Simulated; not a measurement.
Program: an electronic-structure code.

Input:

```yaml
crystal:
  lattice:
    - [0.0, 4.281, 4.281]
    - [4.281, 0.0, 4.281]
    - [4.281, 4.281, 0.0]
  atoms:
    - { symbol: Mg, position: [0.06673915, 0.13862278, -0.19319199] }
    - { symbol: O, position: [0.31885117, 0.16062882, 0.26749005] }
    - { symbol: Mg, position: [0.09589975, -0.03998487, 0.34656044] }
    - { symbol: O, position: [0.18253648, 0.4491111, 0.54658808] }
    - { symbol: Mg, position: [-0.16689604, 0.64422758, -0.24505361] }
    - { symbol: O, position: [0.55981257, 0.65429376, 0.27772959] }
    - { symbol: Mg, position: [-0.06847111, 0.47239241, 0.33688466] }
    - { symbol: O, position: [0.05445978, 0.82307225, 0.73940725] }
    - { symbol: Mg, position: [0.67256192, -0.02362878, 0.01562323] }
    - { symbol: O, position: [0.94952348, 0.30548878, 0.08389806] }
    - { symbol: Mg, position: [0.45499587, -0.19769475, 0.54513403] }
    - { symbol: O, position: [0.72098865, 0.33573154, 0.7176557], spin: -0.05 }
    - { symbol: Mg, position: [0.58441337, 0.24073395, 0.38546985] }
    - { symbol: O, position: [0.7969875, 0.86384574, 0.3573236], spin: -0.06 }
    - { symbol: Mg, position: [0.30487685, 0.37483404, 0.84779512] }
    - { symbol: O, position: [0.50696523, 1.01420411, 0.77408759] }
    - { symbol: In, position: [0.34383007, 0.65011803, 1.07757555], spin: -0.07 }
magnetization:
  spin_polarized: true
basis:
  ecutwfc: 500.0
kpoints:
  mp_grid: { grid: [2, 2, 2] }
hamiltonian:
  xc: r2scan
  pseudopotentials: { kind: paw, paw: { folder: soft_1 } }
scf:
  occupations: { method: fermi_dirac, width: 0.02 }
  lower_state_search: "off"
  max_iter: 67
neb:
  images: 5
  f_tol: 0.05
  initial_path: idpp
  max_iterations: 8
  final_atoms:
    - { symbol: Mg, position: [0.03041255, 0.03905573, -0.00019462] }
    - { symbol: O, position: [0.20413616, 0.2086886, 0.28311332] }
    - { symbol: Mg, position: [0.03045276, -0.06804681, 0.5381834] }
    - { symbol: O, position: [0.20410698, 0.30529281, 0.70769175] }
    - { symbol: Mg, position: [0.12870133, 0.4578368, -0.04316435] }
    - { symbol: O, position: [0.19896394, 0.76779043, 0.26682647] }
    - { symbol: Mg, position: [0.03048075, 0.50076664, 0.43093596] }
    - { symbol: O, position: [0.20419596, 0.78404749, 0.80443461] }
    - { symbol: Mg, position: [0.57510093, 0.08225074, 0.06871426] }
    - { symbol: O, position: [0.6735842, 0.20982991, 0.23626574] }
    - { symbol: Mg, position: [0.40776462, 0.03145638, 0.53050551] }
    - { symbol: O, position: [0.82329387, 0.22624392, 0.72532471] }
    - { symbol: Mg, position: [0.57522205, 0.56965045, -0.22595792] }
    - { symbol: O, position: [0.67361283, 0.73726928, 0.38045943] }
    - { symbol: Mg, position: [0.57512633, 0.27505697, 0.58128139] }
    - { symbol: O, position: [0.67369083, 0.88142956, 0.70877791] }
    - { symbol: In, position: [0.61655695, 0.62852423, 1.12753951] }
  order_check: false
  spring: -5.0
```

Launched with:

```bash
$ dft run input.yaml --threads 4 --pin off --max-ram 10240MiB --backend cpu --events-out ev --progress --plain --runs-dir out
```

Problem. What happens when this is run?

Solution. The input was rejected before any iteration.

```
Error: invalid value for `neb.spring`: must be finite and > 0; got -5 eV/Å²
```

The r2SCAN path search behind this (17 atoms in its input) lasted 0.02 s of wall time on 4 threads of Arm Neoverse V2. The host was shared, so the time is rough. The program was a development build.
